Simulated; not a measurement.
# ZnSeO3: what a guessed cell relaxes into, part 4 of 4

The task: take a trial cell of ZnSeO3 to zero force and stress.

DFT PBE, scalar-relativistic, plane waves, PAW.

## Step 9: Summary of results

What follows sums up all 4 parts. Changes of volume or cell count from the first structure of part 1.

| quantity | value |
| --- | --- |
| symmetry at the end (tolerance 0.02 Å) | space group P1 (No. 1) |
| conventional cell | a = 3.705 Å, b = 4.779 Å, c = 4.805 Å, α = 74.96°, β = 82.40°, γ = 82.65° |
| volume | 16.21 Å³/atom |
| energy over the elements (uncorrected; H, N, O, F and Cl as molecules) | -1.05 eV/atom |
| gap on the mesh | 3.68 eV |

In words: The space group P1 (No. 1) is kept, and the volume per atom grows by 5.7 % from the first guess. It lies below the elements, which doesn't yet make it stable: competing phases were not computed in this session. Other magnetic orders were not searched.

Time and hardware: 6 of the runs behind this (inputs of 5 atoms) needed 16 s to 10 min of wall time each (median 2.7 min), on one thread of Intel Xeon at 2.5 GHz (Skylake/Cascade Lake). The hosts were shared with other jobs. The program was a development build.
